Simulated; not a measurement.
**AlGeHO (triplet): one geometry, many settings at a displaced geometry (v2)**

What do other methods and options give for AlGeHO (triplet) at this geometry, and how long do they take?

Computed with an electronic-structure code, Gaussian basis. Level: the settings change from run to run.

24 further runs of the same task are left out: 6 that didn't finish, 18 set aside as unsound or not needed. Runs told in other sessions of the task aren't counted.

**1. The system**

The geometry is a PBE0/def2-TZVP stationary point (not a proven minimum) with its atoms shifted at random (size 0.100 Å). No spin-orbit coupling is included. The filled d shell of Ge may be among the frozen orbitals whatever the setting's name suggests.

4 atoms, charge 0, spin multiplicity 3.

Atoms are counted from 1 here; the program's logs count them from 0.

Bond lengths: Al1–Ge2 2.413 Å, Al1–O3 1.657 Å, O3–H4 0.971 Å. Angles: Ge2–Al1–O3 173.0°, Al1–O3–H4 171.7°.

**2. BCCD(T) on UHF/cc-pVDZ**

Input file in.yaml:

```yaml
crystal:
  periodic: [false, false, false]
  atoms:
    - {symbol: Al, position_ang: [0.064568, 0.023749, -0.466959]}
    - {symbol: Ge, position_ang: [-0.100306, 0.032123, -2.874565]}
    - {symbol: O, position_ang: [-0.023685, -0.000301, 1.187855]}
    - {symbol: H, position_ang: [0.059423, -0.055571, 2.153669]}
basis:
  gaussian: {orbitals: cc-pVDZ}
magnetization: {spin_polarized: true, initial_magnetization: 2}
correlation: {method: bccd_t, electrons: outside_noble_gas}
scf: {lower_state_search: off}
```

The run is started by

```bash
> dft run in.yaml --threads 1 --pin off --events-out ev --progress --plain --max-ram 2393MiB
```

The log of the run, shortened:

```text
Functional definition: HF
  name "HF"
  cite "Fock, Z. Phys. 61, 126 (1930) doi:10.1007/BF01340294"
  parent pbe
[...]
682 factors; integrals over basis functions are off by at most 1.3e-3 eV
[...]
mean field -65109.27765302 eV, -2392.7218210951 hartree, gradient 4.1e-6 eV, S^2 2.015908; 0 other end points of the search recorded, 0 dependent functions left out
20 core orbitals not correlated: weight in the atoms' cores, before any rotation towards them, 1.000 or more for the frozen orbitals, at most 0.000 for the correlated occupied ones
reference -65109.27765302 eV, -2392.7218210951 hartree; 8, 6 occupied and 36, 38 virtual orbitals, 682 factors
second order -7.97155596 eV of doubles, -0.00000000 eV of singles
cycle   1  -8.32471724 eV  change   -3.5e-1 eV  update   9.3e-2
[...]
cycle  13  -8.63357536 eV  change   -6.5e-6 eV  update   9.0e-6
perturbative correction -0.27825746 eV, -0.0102257730 hartree
Total energy: -65118.18948585 eV, -2393.0493249107 hartree
Checks for a lower state left out: stability, starts, cluster_reference, orbital_swaps, neighbouring_geometries, increment
```

Wall time 3.2 s (1 thread of Arm Neoverse V1, shared host).

From the report: ⟨S²⟩ of the determinant 2.016 (pure triplet: 2.00); correlation -8.9118 eV; largest double amplitude 0.07.

**3. BCCD(T) on UHF/cc-pVDZ**

Edit in.yaml of step 2 so:

```diff
@@ -11,2 +11 @@
 correlation: {method: bccd_t, electrons: outside_noble_gas}
-scf: {lower_state_search: off}
```

The command is unchanged.

The log of the run, shortened:

```text
Functional definition: HF
  name "HF"
  cite "Fock, Z. Phys. 61, 126 (1930) doi:10.1007/BF01340294"
  parent pbe
[...]
682 factors; integrals over basis functions are off by at most 1.3e-3 eV
[...]
mean field -65109.27765302 eV, -2392.7218210951 hartree, gradient 4.1e-6 eV, S^2 2.015908; 4 other end points of the search recorded, 0 dependent functions left out
determinant -65109.27765302 eV, -2392.7218210951 hartree, with singles and doubles -65117.93348874 eV, -2393.0399171904 hartree
determinant -65106.89578683 eV, -2392.6342891269 hartree, with singles and doubles -65115.31475500 eV, -2392.9436805008 hartree
determinant -65106.81144917 eV, -2392.6311897753 hartree, with singles and doubles -65115.45332135 eV, -2392.9487727202 hartree
20 core orbitals not correlated: weight in the atoms' cores, before any rotation towards them, 1.000 or more for the frozen orbitals, at most 0.000 for the correlated occupied ones
reference -65109.27765302 eV, -2392.7218210951 hartree; 8, 6 occupied and 36, 38 virtual orbitals, 682 factors
second order -7.97155596 eV of doubles, -0.00000000 eV of singles
cycle   1  -8.63259159 eV  change    2.3e-2 eV  update   1.2e-2
[...]
cycle  10  -8.63357367 eV  change    3.3e-6 eV  update   9.9e-6
perturbative correction -0.27825927 eV, -0.0102258395 hartree
Total energy: -65118.18948596 eV, -2393.0493249148 hartree
```

Run time: 9.5 s. Hardware: 1 thread of Arm Neoverse V1, shared host.

From the report: ⟨S²⟩ of the determinant 2.016 (pure triplet: 2.00); correlation -8.9118 eV; largest double amplitude 0.07.

**4. NEVPT2(6,5)/STO-3G**

Edit in.yaml of step 3 so:

```diff
@@ -8,4 +8,6 @@
 basis:
-  gaussian: {orbitals: cc-pVDZ}
-magnetization: {spin_polarized: true, initial_magnetization: 2}
-correlation: {method: bccd_t, electrons: outside_noble_gas}
+  gaussian: {orbitals: STO-3G}
+magnetization: {spin_polarized: false, initial_magnetization: 2}
+correlation: {method: sc_nevpt2, electrons: outside_noble_gas, active_space: {window: {electrons: 6, orbitals: 5}}}
+scf: {lower_state_search: full}
+output: {forces: true}
```

Launched as before.

The log of the run, shortened:

```text
Functional definition: HF
  name "HF"
  cite "Fock, Z. Phys. 61, 126 (1930) doi:10.1007/BF01340294"
  parent pbe
[...]
348 factors; integrals over basis functions are off by at most 7.9e-5 eV
[...]
mean field -64357.32429954 eV, -2365.0880450470 hartree, gradient 1.9e-6 eV, S^2 2.000000; 6 other end points of the search recorded, 0 dependent functions left out
reference -64357.32429954 eV, -2365.0880450470 hartree; 28, 26 occupied and 5, 7 virtual orbitals, 348 factors
state -64357.84065807 eV, -2365.1070208728 hartree
state -64357.84065807 eV, -2365.1070208728 hartree; corrected -64359.34734949 eV, -2365.1623907614 hartree
state -64357.69743754 eV, -2365.1017576156 hartree
state -64357.69743754 eV, -2365.1017576156 hartree; corrected -64359.33888215 eV, -2365.1620795922 hartree
state -64357.84065807 eV, -2365.1070208728 hartree; corrected -64359.34734949 eV, -2365.1623907614 hartree
[...]
Total energy: -64359.34734949 eV, -2365.1623907614 hartree
Atom 0 at     0.064568     0.023749    -0.466959 Å, force    -0.050095    -0.107558     2.524475 eV/Å
Atom 1 at    -0.100306     0.032123    -2.874565 Å, force     0.045380     0.009215     0.765296 eV/Å
Atom 2 at    -0.023685    -0.000301     1.187855 Å, force    -0.374378     0.224533    -4.499328 eV/Å
Atom 3 at     0.059423    -0.055571     2.153669 Å, force     0.379093    -0.126190     1.209557 eV/Å
Dipole moment:     0.123370    -0.004885     0.985224 e Å
```

Run time: 4.2 s. Hardware: 1 thread of Arm Neoverse V1, shared host.

From the report: 100 determinants; active occupations 2.00, 1.98, 1.00, 1.00, 0.02.

**5. MP2 on UHF/cc-pVDZ**

Input file in.yaml:

```yaml
crystal:
  periodic: [false, false, false]
  atoms:
    - {symbol: Al, position_ang: [0.064568, 0.023749, -0.466959]}
    - {symbol: Ge, position_ang: [-0.100306, 0.032123, -2.874565]}
    - {symbol: O, position_ang: [-0.023685, -0.000301, 1.187855]}
    - {symbol: H, position_ang: [0.059423, -0.055571, 2.153669]}
basis:
  gaussian: {orbitals: cc-pVDZ, fitting: {mean_field: def2-universal-jkfit}}
magnetization: {spin_polarized: true, initial_magnetization: 2}
correlation: {method: mp2, electrons: valence}
```

Same command.

The log of the run:

```text
Functional definition: HF
  name "HF"
  cite "Fock, Z. Phys. 61, 126 (1930) doi:10.1007/BF01340294"
  parent pbe
  exchange = exact_x
  correlation = 0
489 factors; integrals over basis functions are off by at most 1.9e-1 eV
mean field evaluation 1: about -65106.4344 eV, gradient 2.5e1 eV
mean field evaluation 2: about -65108.0268 eV, gradient 1.8e1 eV
mean field evaluation 4: about -65109.2663 eV, gradient 5.9e-1 eV
mean field evaluation 8: about -65109.2750 eV, gradient 2.2e-6 eV
mean field evaluation 16: about -65109.2625 eV, gradient 4.4e-1 eV
mean field -65109.27501838 eV, -2392.7217242736 hartree, gradient 2.2e-6 eV, S^2 2.015908; 2 other end points of the search recorded, 0 dependent functions left out
15 core orbitals not correlated: weight in the atoms' cores, before any rotation towards them, 1.000 or more for the frozen orbitals, at most 0.000 for the correlated occupied ones
reference -65109.27501838 eV, -2392.7217242736 hartree; 13, 11 occupied and 36, 38 virtual orbitals, 489 factors
second order -8.45170504 eV of doubles, -0.00000000 eV of singles
Total energy: -65117.72672342 eV, -2393.0323187052 hartree
```

Run time: 1.6 s. Hardware: 1 thread of Arm Neoverse V1, shared host.

From the report: ⟨S²⟩ of the determinant 2.016 (pure triplet: 2.00).

**6. MP2 on UHF/6-31G***

Edit in.yaml of step 5 so:

```diff
@@ -8,4 +8,5 @@
 basis:
-  gaussian: {orbitals: cc-pVDZ, fitting: {mean_field: def2-universal-jkfit}}
+  gaussian: {orbitals: "6-31G*"}
 magnetization: {spin_polarized: true, initial_magnetization: 2}
-correlation: {method: mp2, electrons: valence}
+correlation: {method: mp2, electrons: outside_noble_gas}
+scf: {lower_state_search: off}
```

Launched as before.

The log of the run, shortened:

```text
Functional definition: HF
  name "HF"
  cite "Fock, Z. Phys. 61, 126 (1930) doi:10.1007/BF01340294"
  parent pbe
[...]
632 factors; integrals over basis functions are off by at most 7.3e-4 eV
[...]
mean field -65101.68956761 eV, -2392.4429640995 hartree, gradient 1.2e-6 eV, S^2 2.016404; 0 other end points of the search recorded, 0 dependent functions left out
20 core orbitals not correlated: weight in the atoms' cores, before any rotation towards them, 1.000 or more for the frozen orbitals, at most 0.000 for the correlated occupied ones
reference -65101.68956761 eV, -2392.4429640995 hartree; 8, 6 occupied and 43, 45 virtual orbitals, 632 factors
second order -7.72856807 eV of doubles, -0.00000000 eV of singles
Total energy: -65109.41813567 eV, -2392.7269837373 hartree
Checks for a lower state left out: stability, starts, cluster_reference, orbital_swaps, neighbouring_geometries, increment
```

It took 1.1 s on 1 thread of Arm Neoverse V1, shared host.

From the report: ⟨S²⟩ of the determinant 2.016 (pure triplet: 2.00).

**7. HF (ROHF)/cc-pVDZ**

Edit in.yaml of step 6 so:

```diff
@@ -8,5 +8,6 @@
 basis:
-  gaussian: {orbitals: "6-31G*"}
-magnetization: {spin_polarized: true, initial_magnetization: 2}
-correlation: {method: mp2, electrons: outside_noble_gas}
-scf: {lower_state_search: off}
+  gaussian: {orbitals: cc-pVDZ}
+magnetization: {spin_polarized: false, initial_magnetization: 2}
+hamiltonian: {xc: hf}
+accuracy: high
+output: {forces: true, orbitals: {seedname: orbitals}}
```

Same command.

The log of the run, shortened:

```text
Functional definition: HF
  name "HF"
  cite "Fock, Z. Phys. 61, 126 (1930) doi:10.1007/BF01340294"
  parent pbe
[...]
1222 factors; integrals over basis functions are off by at most 7.5e-9 eV
[...]
mean field -65109.18054432 eV, -2392.7182524162 hartree, gradient 4.4e-8 eV, S^2 2.000000; 0 other end points of the search recorded, 0 dependent functions left out
[...]
reference -65109.18054432 eV, -2392.7182524162 hartree; 28, 26 occupied and 36, 38 virtual orbitals, 1222 factors
Total energy: -65109.18054432 eV, -2392.7182524162 hartree
Atom 0 at     0.064568     0.023749    -0.466959 Å, force    -0.046473    -0.008278    -0.038449 eV/Å
Atom 1 at    -0.100306     0.032123    -2.874565 Å, force     0.016389     0.005756    -0.386633 eV/Å
Atom 2 at    -0.023685    -0.000301     1.187855 Å, force     0.184539    -0.107240     2.411453 eV/Å
Atom 3 at     0.059423    -0.055571     2.153669 Å, force    -0.154456     0.109762    -1.986370 eV/Å
Dipole moment:     0.102335    -0.022023     0.825597 e Å
```

Wall time 4.3 s (1 thread of Arm Neoverse V1, shared host).

**8. HF (ROHF)/STO-3G**

Edit in.yaml of step 7 so:

```diff
@@ -8,6 +8,5 @@
 basis:
-  gaussian: {orbitals: cc-pVDZ}
+  gaussian: {orbitals: STO-3G}
 magnetization: {spin_polarized: false, initial_magnetization: 2}
 hamiltonian: {xc: hf}
-accuracy: high
-output: {forces: true, orbitals: {seedname: orbitals}}
+output: {orbitals: {seedname: orbitals}}
```

Launched as before.

The log of the run:

```text
Functional definition: HF
  name "HF"
  cite "Fock, Z. Phys. 61, 126 (1930) doi:10.1007/BF01340294"
  parent pbe
  exchange = exact_x
  correlation = 0
348 factors; integrals over basis functions are off by at most 7.9e-5 eV
mean field evaluation 1: about -64355.2387 eV, gradient 2.4e1 eV
mean field evaluation 2: about -64355.2634 eV, gradient 2.4e1 eV
mean field evaluation 4: about -64357.3154 eV, gradient 1.3e0 eV
mean field evaluation 8: about -64357.3243 eV, gradient 1.0e-3 eV
mean field -64357.32429954 eV, -2365.0880450470 hartree, gradient 1.7e-5 eV, S^2 2.000000; 0 other end points of the search recorded, 0 dependent functions left out
reference -64357.32429954 eV, -2365.0880450470 hartree; 28, 26 occupied and 5, 7 virtual orbitals, 348 factors
Total energy: -64357.32429954 eV, -2365.0880450470 hartree
```

Wall time 0.27 s (1 thread of Arm Neoverse V1, shared host).

**9. MP2 on UHF/def2-SVP**

Edit in.yaml of step 8 so:

```diff
@@ -8,5 +8,6 @@
 basis:
-  gaussian: {orbitals: STO-3G}
-magnetization: {spin_polarized: false, initial_magnetization: 2}
-hamiltonian: {xc: hf}
-output: {orbitals: {seedname: orbitals}}
+  gaussian: {orbitals: def2-SVP, point_charges: [{charge: 0.50, position_ang: [3.953, -0.914, -0.411]}]}
+magnetization: {spin_polarized: true, initial_magnetization: 2}
+correlation: {method: mp2, electrons: outside_noble_gas}
+accuracy: high
+output: {forces: true}
```

Same command.

The log of the run, shortened:

```text
Functional definition: HF
  name "HF"
  cite "Fock, Z. Phys. 61, 126 (1930) doi:10.1007/BF01340294"
  parent pbe
[...]
1186 factors; integrals over basis functions are off by at most 5.0e-9 eV
[...]
mean field -65099.08434154 eV, -2392.3472238073 hartree, gradient 1.9e-8 eV, S^2 2.023878; 4 other end points of the search recorded, 0 dependent functions left out
20 core orbitals not correlated: weight in the atoms' cores, before any rotation towards them, 1.000 or more for the frozen orbitals, at most 0.000 for the correlated occupied ones
reference -65099.08434154 eV, -2392.3472238073 hartree; 8, 6 occupied and 41, 43 virtual orbitals, 1186 factors
second order -7.98258306 eV of doubles, -0.00000000 eV of singles
[...]
Total energy: -65107.06692460 eV, -2392.6405783241 hartree
Atom 0 at     0.064568     0.023749    -0.466959 Å, force    -0.200772     0.036040     0.122824 eV/Å
Atom 1 at    -0.100306     0.032123    -2.874565 Å, force     0.099808    -0.018455    -0.291322 eV/Å
Atom 2 at    -0.023685    -0.000301     1.187855 Å, force     0.303371    -0.102884     1.224906 eV/Å
Atom 3 at     0.059423    -0.055571     2.153669 Å, force    -0.205429     0.086502    -0.999436 eV/Å
Dipole moment:    -0.092326     0.021070     0.724913 e Å
```

Run time: 8 s. Hardware: 1 thread of Arm Neoverse V1, shared host.

From the report: ⟨S²⟩ of the determinant 2.024 (pure triplet: 2.00).

**10. CCSD(T) on ROHF/cc-pVDZ**

Input file in.yaml:

```yaml
crystal:
  periodic: [false, false, false]
  atoms:
    - {symbol: Al, position_ang: [0.064568, 0.023749, -0.466959]}
    - {symbol: Ge, position_ang: [-0.100306, 0.032123, -2.874565]}
    - {symbol: O, position_ang: [-0.023685, -0.000301, 1.187855]}
    - {symbol: H, position_ang: [0.059423, -0.055571, 2.153669]}
basis:
  gaussian: {orbitals: cc-pVDZ}
magnetization: {spin_polarized: false, initial_magnetization: 2}
correlation: {method: ccsd_t, electrons: outside_noble_gas}
accuracy: high
```

The command is unchanged.

The log of the run, shortened:

```text
Functional definition: HF
  name "HF"
  cite "Fock, Z. Phys. 61, 126 (1930) doi:10.1007/BF01340294"
  parent pbe
[...]
1222 factors; integrals over basis functions are off by at most 7.5e-9 eV
[...]
mean field -65109.18054432 eV, -2392.7182524162 hartree, gradient 4.4e-8 eV, S^2 2.000000; 3 other end points of the search recorded, 0 dependent functions left out
determinant -65109.18054432 eV, -2392.7182524162 hartree, with singles and doubles -65117.92633636 eV, -2393.0396543456 hartree
determinant -65106.51402940 eV, -2392.6202598003 hartree, with singles and doubles -65115.37735175 eV, -2392.9459808886 hartree
20 core orbitals not correlated: weight in the atoms' cores, before any rotation towards them, 1.000 or more for the frozen orbitals, at most 0.000 for the correlated occupied ones
reference -65109.18054432 eV, -2392.7182524162 hartree; 8, 6 occupied and 36, 38 virtual orbitals, 1222 factors
second order -8.03886839 eV of doubles, -0.05191833 eV of singles
cycle   1  -8.74543665 eV  change    3.6e-4 eV  update   6.8e-4
[...]
cycle  21  -8.74536517 eV  change   1.0e-11 eV  update   1.2e-9
perturbative correction -0.25627878 eV, -0.0094180713 hartree
Total energy: -65118.18218827 eV, -2393.0490567298 hartree
```

It took 16 s on 1 thread of Arm Neoverse V1, shared host.

From the report: correlation -9.0016 eV; T1 0.021; largest double amplitude 0.07.

**11. All runs side by side**

Where basis and cores are those of an earlier UCCSDT(Q)/cc-pVDZ run (-65118.2528 eV), and the records show the same count of frozen orbitals and kind of state, the miss against it is given; a blank cell means that this couldn't be shown.

| level | correlated | functions | energy (eV) | from UCCSDT(Q) (meV) | time |
| --- | --- | --- | --- | --- | --- |
| BCCD(T) on UHF/cc-pVDZ | outside noble gas | 64 | -65118.1895 | 63.3 | 3.2 s |
| BCCD(T) on UHF/cc-pVDZ | outside noble gas | 64 | -65118.1895 | 63.3 | 9.5 s |
| NEVPT2(6,5)/STO-3G | outside noble gas | 33 | -64359.3473 |  | 4.2 s |
| MP2 on UHF/cc-pVDZ | valence | 64 | -65117.7267 |  | 1.6 s |
| MP2 on UHF/6-31G* | outside noble gas | 71 | -65109.4181 |  | 1.1 s |
| HF (ROHF)/cc-pVDZ |  | 64 | -65109.1805 | 9072.2 | 4.3 s |
| HF (ROHF)/STO-3G |  | 33 | -64357.3243 |  | 0.27 s |
| MP2 on UHF/def2-SVP (beside a point charge) | outside noble gas | 69 | -65107.0669 |  | 8 s |
| CCSD(T) on ROHF/cc-pVDZ | outside noble gas | 64 | -65118.1822 | 70.6 | 16 s |

**12. Summary of results**

| quantity | value |
| --- | --- |
| runs | 9 |
| quickest | HF (ROHF)/STO-3G, 0.27 s |
| slowest | CCSD(T) on ROHF/cc-pVDZ, 16 s |

**Reading.** Total energies in different bases, with other cores or another treatment of relativity can't be set against each other. «valence» and «outside noble gas» are the program's key words; the logs give how many orbitals each freezes, and for Ga to Kr the 3d shell needn't follow the word's plain sense. CCSD(T) on ROHF/cc-pVDZ took 59 times as long as HF (ROHF)/STO-3G; the jobs differ in more than the method. Among the correlated runs with a miss given, it spans +63 to +71 meV. Hartree-Fock, CASSCF and CASCI lack dynamic correlation by design.
